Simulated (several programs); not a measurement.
# Many methods on one cell: SrZn2Sb2 (P-3m1)

A 5-atom cell of SrZn2Sb2 started from a crystallographic database, relaxed with r2SCAN in the unnamed code, was computed with several methods. Space group P-3m1 (No. 164), trigonal; a = 4.518 Å, c = 7.706 Å in the conventional setting, 27.25 Å³ an atom. Sr is surrounded by 6 Sb at 3.35 Å; Zn is surrounded by 4 Sb at 2.71–2.79 Å; Sb is surrounded by 4 Zn at 2.71–2.79 Å and 3 Sr at 3.35 Å. No spin polarisation and no zero-point or thermal motion.

```
CELL_PARAMETERS angstrom
4.51808 0.00000 0.00000
-2.25904 3.91277 0.00000
0.00000 0.00000 7.70644
ATOMIC_POSITIONS crystal
Sr 0.00000 0.00000 0.00000
Zn 0.33333 0.66667 0.63360
Zn 0.66667 0.33333 0.36640
Sb 0.33333 0.66667 0.27203
Sb 0.66667 0.33333 0.72797
```

Gaps and times are for a single point on this cell; volume and bulk modulus come from each method's own relaxation or energy curve at fixed shape, which is too stiff where a cell has free coordinates or axes. Times are rough, from shared hosts (Arm Neoverse V1), and each method has its own mesh and cell size. A double dagger marks a value from a curve with shape and coordinates held. PM7 (MOPAC): levels, charges or heat of formation failed a check of plausibility, so no values are given. PM6 (MOPAC), PM7 (MOPAC), GFN1-xTB (tblite), GFN2-xTB (tblite) treat a cluster of cells at its zone centre, which samples few k points: where these miss a band edge, the gap comes out too large for that reason alone. Gaps from k meshes are read at a limited set of points (mesh, symmetry points, PBE's band edges), so each method's own least gap may be somewhat smaller. xTB and the PM methods were fitted mostly to molecules, and can miss a solid's gap by electronvolts. Minimal bases can be far off for gaps. 

```json
{"method": "PBEsol", "kind": "semilocal", "gap (eV)": "–", "own volume (Å³/atom)": "26.41", "bulk modulus (GPa)": "–", "atoms computed": "5", "processor time": "–"}
{"method": "light PBE (260 eV, its own mesh)", "kind": "light plane-wave", "gap (eV)": "overlap 0.32", "own volume (Å³/atom)": "–", "bulk modulus (GPa)": "–", "atoms computed": "5", "processor time": "2.6 s"}
{"method": "LDA", "kind": "semilocal", "gap (eV)": "overlap 0.46", "own volume (Å³/atom)": "25.43", "bulk modulus (GPa)": "–", "atoms computed": "5", "processor time": "–"}
{"method": "PBE+SOC", "kind": "semilocal", "gap (eV)": "overlap 0.53", "own volume (Å³/atom)": "–", "bulk modulus (GPa)": "–", "atoms computed": "5", "processor time": "–"}
{"method": "GFN1-xTB (tblite)", "kind": "tight binding", "gap (eV)": "0.56", "own volume (Å³/atom)": "28.76‡", "bulk modulus (GPa)": "39‡", "atoms computed": "cluster", "processor time": "–"}
{"method": "PBE", "kind": "semilocal", "gap (eV)": "overlap 0.35", "own volume (Å³/atom)": "27.92", "bulk modulus (GPa)": "44‡", "atoms computed": "5", "processor time": "–"}
{"method": "PBE/SZV (CP2K)", "kind": "small basis", "gap (eV)": "0.43 i", "own volume (Å³/atom)": "29.50‡", "bulk modulus (GPa)": "46‡", "atoms computed": "5", "processor time": "–"}
{"method": "PM6 (MOPAC)", "kind": "semi-empirical", "gap (eV)": "3.83", "own volume (Å³/atom)": "–", "bulk modulus (GPa)": "–", "atoms computed": "cluster", "processor time": "–"}
{"method": "GFN2-xTB (tblite)", "kind": "tight binding", "gap (eV)": "5.11", "own volume (Å³/atom)": "–", "bulk modulus (GPa)": "–", "atoms computed": "cluster", "processor time": "–"}
{"method": "r2SCAN", "kind": "semilocal", "gap (eV)": "overlap 0.03", "own volume (Å³/atom)": "27.25", "bulk modulus (GPa)": "50‡", "atoms computed": "5", "processor time": "–"}
{"method": "PM7 (MOPAC)", "kind": "semi-empirical", "gap (eV)": "–", "own volume (Å³/atom)": "–", "bulk modulus (GPa)": "–", "atoms computed": "cluster", "processor time": "–"}
{"method": "PBE/DZVP (CP2K)", "kind": "small basis", "gap (eV)": "overlap 0.31", "own volume (Å³/atom)": "28.41‡", "bulk modulus (GPa)": "44‡", "atoms computed": "5", "processor time": "–"}
{"method": "HSE06", "kind": "hybrid", "gap (eV)": "0.34 d", "own volume (Å³/atom)": "–", "bulk modulus (GPa)": "–", "atoms computed": "5", "processor time": "–"}
{"method": "PBE0", "kind": "hybrid", "gap (eV)": "0.89 i", "own volume (Å³/atom)": "–", "bulk modulus (GPa)": "–", "atoms computed": "5", "processor time": "–"}
```

Against HSE06 (0.34 eV) and with closed or daggered gaps left aside, the nearest gap at the points sampled is that of PBE/SZV (CP2K) (+0.09 eV) and the farthest that of GFN2-xTB (tblite) (+4.77 eV). HSE06 is only a yardstick of convenience, and nearness to it can be luck.

Volumes against r2SCAN's: PBEsol -3.1 %, LDA -6.7 %, PBE +2.5 %.

With PBE and r2SCAN the bands overlap or touch, or nearly. Semilocal functionals can close a real gap, so this doesn't show a metal; small gaps of other methods may in turn close between the points read or with spin-orbit coupling, and the solid may be a semimetal.

Only the rows marked +SOC include spin-orbit coupling.
